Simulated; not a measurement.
**GaP: Zn on a Ga site**

Aim: put Zn on a Ga site into a supercell of GaP, relax it, and see where its spin, its levels and any extra charge sit.

Method: DFT PBE, scalar-relativistic, plane waves, PAW.

## Step 1: The structure to begin with

The structure is cubic, space group F-43m (No. 216). The conventional cell has a = 5.451 Å, b = 5.451 Å, c = 5.451 Å, α = 90.00°, β = 90.00°, γ = 90.00°. Ga (site symmetry -43m) has 4 P at 2.36 Å as nearest neighbours. Around P (site symmetry -43m) lie 4 Ga at 2.36 Å.

Structure file:

```
Ga P
1.0
     0.00000    8.17575    8.17575
     8.17575    0.00000    8.17575
     8.17575    8.17575    0.00000
Ga P
27 27
Direct
  0.00000 0.00000 0.00000
  0.00000 0.00000 0.33333
  0.00000 0.00000 0.66667
  0.00000 0.33333 0.00000
  0.00000 0.33333 0.33333
  0.00000 0.33333 0.66667
  0.00000 0.66667 0.00000
  0.00000 0.66667 0.33333
  0.00000 0.66667 0.66667
  0.33333 0.00000 0.00000
  0.33333 0.00000 0.33333
  0.33333 0.00000 0.66667
  0.33333 0.33333 0.00000
  0.33333 0.33333 0.33333
  0.33333 0.33333 0.66667
  0.33333 0.66667 0.00000
  0.33333 0.66667 0.33333
  0.33333 0.66667 0.66667
  0.66667 0.00000 0.00000
  0.66667 0.00000 0.33333
  0.66667 0.00000 0.66667
  0.66667 0.33333 0.00000
  0.66667 0.33333 0.33333
  0.66667 0.33333 0.66667
  0.66667 0.66667 0.00000
  0.66667 0.66667 0.33333
  0.66667 0.66667 0.66667
  0.08333 0.08333 0.08333
  0.08333 0.08333 0.41667
  0.08333 0.08333 0.75000
  0.08333 0.41667 0.08333
  0.08333 0.41667 0.41667
  0.08333 0.41667 0.75000
  0.08333 0.75000 0.08333
  0.08333 0.75000 0.41667
  0.08333 0.75000 0.75000
  0.41667 0.08333 0.08333
  0.41667 0.08333 0.41667
  0.41667 0.08333 0.75000
  0.41667 0.41667 0.08333
  0.41667 0.41667 0.41667
  0.41667 0.41667 0.75000
  0.41667 0.75000 0.08333
  0.41667 0.75000 0.41667
  0.41667 0.75000 0.75000
  0.75000 0.08333 0.08333
  0.75000 0.08333 0.41667
  0.75000 0.08333 0.75000
  0.75000 0.41667 0.08333
  0.75000 0.41667 0.41667
  0.75000 0.41667 0.75000
  0.75000 0.75000 0.08333
  0.75000 0.75000 0.41667
  0.75000 0.75000 0.75000
```

The runs take a perfect supercell of 54 atoms; the defect goes to fractional position (0.000, 0.000, 0.000).

## Step 2: The perfect supercell

Input file input.yaml:

```yaml
crystal:
  lattice:
    - [0.0, 8.17575, 8.17575]
    - [8.17575, 0.0, 8.17575]
    - [8.17575, 8.17575, 0.0]
  atoms:
    - { symbol: Ga, position: [0.0, 0.0, 0.0] }
    - { symbol: Ga, position: [0.0, 0.0, 0.333333] }
    - { symbol: Ga, position: [0.0, 0.0, 0.666667] }
    - { symbol: Ga, position: [0.0, 0.333333, 0.0] }
    - { symbol: Ga, position: [0.0, 0.333333, 0.333333] }
    - { symbol: Ga, position: [0.0, 0.333333, 0.666667] }
    - { symbol: Ga, position: [0.0, 0.666667, 0.0] }
    - { symbol: Ga, position: [0.0, 0.666667, 0.333333] }
    - { symbol: Ga, position: [0.0, 0.666667, 0.666667] }
    - { symbol: Ga, position: [0.333333, 0.0, 0.0] }
    - { symbol: Ga, position: [0.333333, 0.0, 0.333333] }
    - { symbol: Ga, position: [0.333333, 0.0, 0.666667] }
    - { symbol: Ga, position: [0.333333, 0.333333, 0.0] }
    - { symbol: Ga, position: [0.333333, 0.333333, 0.333333] }
    - { symbol: Ga, position: [0.333333, 0.333333, 0.666667] }
    - { symbol: Ga, position: [0.333333, 0.666667, 0.0] }
    - { symbol: Ga, position: [0.333333, 0.666667, 0.333333] }
    - { symbol: Ga, position: [0.333333, 0.666667, 0.666667] }
    - { symbol: Ga, position: [0.666667, 0.0, 0.0] }
    - { symbol: Ga, position: [0.666667, 0.0, 0.333333] }
    - { symbol: Ga, position: [0.666667, 0.0, 0.666667] }
    - { symbol: Ga, position: [0.666667, 0.333333, 0.0] }
    - { symbol: Ga, position: [0.666667, 0.333333, 0.333333] }
    - { symbol: Ga, position: [0.666667, 0.333333, 0.666667] }
    - { symbol: Ga, position: [0.666667, 0.666667, 0.0] }
    - { symbol: Ga, position: [0.666667, 0.666667, 0.333333] }
    - { symbol: Ga, position: [0.666667, 0.666667, 0.666667] }
    - { symbol: P, position: [0.083333, 0.083333, 0.083333] }
    - { symbol: P, position: [0.083333, 0.083333, 0.416667] }
    - { symbol: P, position: [0.083333, 0.083333, 0.75] }
    - { symbol: P, position: [0.083333, 0.416667, 0.083333] }
    - { symbol: P, position: [0.083333, 0.416667, 0.416667] }
    - { symbol: P, position: [0.083333, 0.416667, 0.75] }
    - { symbol: P, position: [0.083333, 0.75, 0.083333] }
    - { symbol: P, position: [0.083333, 0.75, 0.416667] }
    - { symbol: P, position: [0.083333, 0.75, 0.75] }
    - { symbol: P, position: [0.416667, 0.083333, 0.083333] }
    - { symbol: P, position: [0.416667, 0.083333, 0.416667] }
    - { symbol: P, position: [0.416667, 0.083333, 0.75] }
    - { symbol: P, position: [0.416667, 0.416667, 0.083333] }
    - { symbol: P, position: [0.416667, 0.416667, 0.416667] }
    - { symbol: P, position: [0.416667, 0.416667, 0.75] }
    - { symbol: P, position: [0.416667, 0.75, 0.083333] }
    - { symbol: P, position: [0.416667, 0.75, 0.416667] }
    - { symbol: P, position: [0.416667, 0.75, 0.75] }
    - { symbol: P, position: [0.75, 0.083333, 0.083333] }
    - { symbol: P, position: [0.75, 0.083333, 0.416667] }
    - { symbol: P, position: [0.75, 0.083333, 0.75] }
    - { symbol: P, position: [0.75, 0.416667, 0.083333] }
    - { symbol: P, position: [0.75, 0.416667, 0.416667] }
    - { symbol: P, position: [0.75, 0.416667, 0.75] }
    - { symbol: P, position: [0.75, 0.75, 0.083333] }
    - { symbol: P, position: [0.75, 0.75, 0.416667] }
    - { symbol: P, position: [0.75, 0.75, 0.75] }
basis:
  ecutwfc: 420
  fft_grid_basis: typed
kpoints:
  mp_grid: { grid: [1, 1, 1] }
hamiltonian:
  xc: pbe
  pseudopotentials: { kind: paw }
scf:
  occupations: { method: gaussian, width: 0.05 }
output:
  forces: true
  stress: false
  eigenvalues: true
  bader: false
  write_density: true
  volumetric_format: npy
```

Started as:

```sh
dft run input.yaml --threads 8 --pin off --max-ram 16384MiB --backend cpu --events-out ev --progress --plain --runs-dir out
```

Standard output, shortened:

```text
Warning: the atoms were moved onto the symmetric positions of the space group found under crystal.symmetry.tolerance 1.0e-5 (fractional; no operation is sought that the atoms, as they stand in a round, miss by more than twice it, and no atom is moved by as much as it), and the run uses [...]
Warning: RAYON_NUM_THREADS=8 ignored (pool sized by the plan → 8); use --threads N
[...]
Pseudopotentials: kind: paw
Pseudopotential: Ga, paw, valence charge 13, recommended cutoff 420 eV (normal), Ga.paw
Pseudopotential: P, paw, valence charge 5, recommended cutoff 420 eV (normal), P.paw
Functional definition: PBE
[...]
Crystal: 54 atoms, lattice volume = 1092.981 Å³
Basis set: ecut = 420 eV, 21331 PW (Γ), exchange–correlation on 160×160×160 points (8 copies of the dense FFT grid, shifted against one another)
[...]
k-points: 1
[...]
SCF iter   1: F=—  HF=-122554.375161 eV  |F-HF|=—  |Δ(HF+E_count)|=         —  Δρ=4.86e-3  dr2=3.73e-1  ethr=1.77e-3  ⟨swp⟩=9.0  Hψ=1367  notcnv=0
[...]
SCF iter   8: F=-122554.278903 eV  HF=-122554.278903 eV  |F-HF|=1.01e-8  |Δ(HF+E_count)|=   3.11e-7  Δρ=5.12e-7  dr2=1.90e-9  ethr=1.03e-11  ⟨swp⟩=2.0  Hψ=792  notcnv=0
[...]
SCF converged after 8 iterations
Free energy (F): -122554.278903 eV
[...]
E sigma→0 (E₀):  -122554.278903 eV
Fermi energy:    8.056502 eV
[...]
--- Forces (eV/Å), atoms counted from 1 ---
  atom   1  Ga     0.00000000     0.00000000     0.00000000
  atom   2  Ga     0.00000000    -0.00000000     0.00000000
  atom   3  Ga     0.00000000     0.00000000     0.00000000
  atom   4  Ga     0.00000000    -0.00000000     0.00000000
  atom   5  Ga     0.00000000    -0.00000000     0.00000000
  atom   6  Ga     0.00000000     0.00000000     0.00000000
  atom   7  Ga     0.00000000    -0.00000000     0.00000000
  atom   8  Ga     0.00000000    -0.00000000     0.00000000
[...]
--- Band table (eV) ---
[...]
```

Wall time 1.6 s (8 threads of AMD EPYC 9R45 (Zen 5), shared host); peak memory 1.4 GiB.

## Step 3: Relaxing the defect cell


Edit input.yaml of step 2 so:

```diff
@@ -6,3 +6,3 @@
   atoms:
-    - { symbol: Ga, position: [0.0, 0.0, 0.0] }
+    - { symbol: Zn, position: [0.0004844986, 0.0006970586, -0.0044854148], spin: 0.5 }
     - { symbol: Ga, position: [0.0, 0.0, 0.333333] }
@@ -33,5 +33,5 @@
     - { symbol: Ga, position: [0.666667, 0.666667, 0.666667] }
-    - { symbol: P, position: [0.083333, 0.083333, 0.083333] }
+    - { symbol: P, position: [0.0874174572, 0.079215063, 0.0792223503], spin: 0.5 }
     - { symbol: P, position: [0.083333, 0.083333, 0.416667] }
-    - { symbol: P, position: [0.083333, 0.083333, 0.75] }
+    - { symbol: P, position: [0.082842042, 0.0861168528, 0.7519834103], spin: 0.5 }
     - { symbol: P, position: [0.083333, 0.416667, 0.083333] }
@@ -39,3 +39,3 @@
     - { symbol: P, position: [0.083333, 0.416667, 0.75] }
-    - { symbol: P, position: [0.083333, 0.75, 0.083333] }
+    - { symbol: P, position: [0.0838887904, 0.7451149794, 0.0808470617], spin: 0.5 }
     - { symbol: P, position: [0.083333, 0.75, 0.416667] }
@@ -51,3 +51,3 @@
     - { symbol: P, position: [0.416667, 0.75, 0.75] }
-    - { symbol: P, position: [0.75, 0.083333, 0.083333] }
+    - { symbol: P, position: [0.7531312621, 0.0837150267, 0.0795532902], spin: 0.5 }
     - { symbol: P, position: [0.75, 0.083333, 0.416667] }
@@ -60,2 +60,4 @@
     - { symbol: P, position: [0.75, 0.75, 0.75] }
+magnetization:
+  spin_polarized: true
 basis:
@@ -73,5 +75,10 @@
   stress: false
-  eigenvalues: true
+  eigenvalues: false
   bader: false
-  write_density: true
+  write_density: false
   volumetric_format: npy
+  populations: true
+relax:
+  adjacent_minimum: "off"
+  max_steps: 25
+  f_tol: 0.05
```

Started as:

```sh
dft run input.yaml --threads 8 --pin off --max-ram 16384MiB --backend cpu --events-out ev --progress --plain --runs-dir out
```

Standard output, shortened:

```text
settings of this run that can trade accuracy for cost: output.eigenvalues: false. Do not mix this run's numbers with those of runs without the same settings; the input reference describes each key
Warning: RAYON_NUM_THREADS=8 ignored (pool sized by the plan → 8); use --threads N
[...]
[... 1 set-up line as earlier in the session ...]
Pseudopotential: Zn, paw, valence charge 12, recommended cutoff 420 eV (normal), Zn.paw
[... 3 set-up lines as earlier in the session ...]
[...]
WARN: the starting moments were not kept: the SCF closed with an absolute magnetisation of 9.4e-3 μB, where they sum to 2.5 μB in size (5 sites). That is at most 0.1 of that sum. Measured as dr2_m measures the in/out step, that magnetisation stands 8.9e-7 eV from none, at or under the [...]
    41      P      5.0423     0.0001
    42      P      5.0417     0.0001
    43      P      5.0424     0.0001
    44      P      5.0417     0.0001
    45      P      5.3246     0.0002
    46      P      5.0417     0.0001
    47      P      5.0417     0.0001
    48      P      5.0417     0.0001
    49      P      5.0424     0.0001
    50      P      5.0417     0.0001
    51      P      5.0416     0.0001
    52      P      5.0416     0.0001
    53      P      5.0422     0.0001
  spilling = 0.003079 (of n_electrons = 485.000000)
settings of this run that can trade accuracy for cost: output.eigenvalues: false. Do not mix this run's numbers with those of runs without the same settings; the input reference describes each key
```

Run time: 12 s. Hardware: 8 threads of AMD EPYC 9R45 (Zen 5), shared host; peak memory 2.2 GiB.

| step | energy from step 1 (eV) | largest force component (eV/Å) |
| --- | --- | --- |
| 1 | 0.000 | 0.713 |
| 2 | -0.110 | 0.214 |
| 3 | -0.123 | 0.013 |
| 4 | -0.123 | 0.013 |

(Part 1 of 3 ends here.)
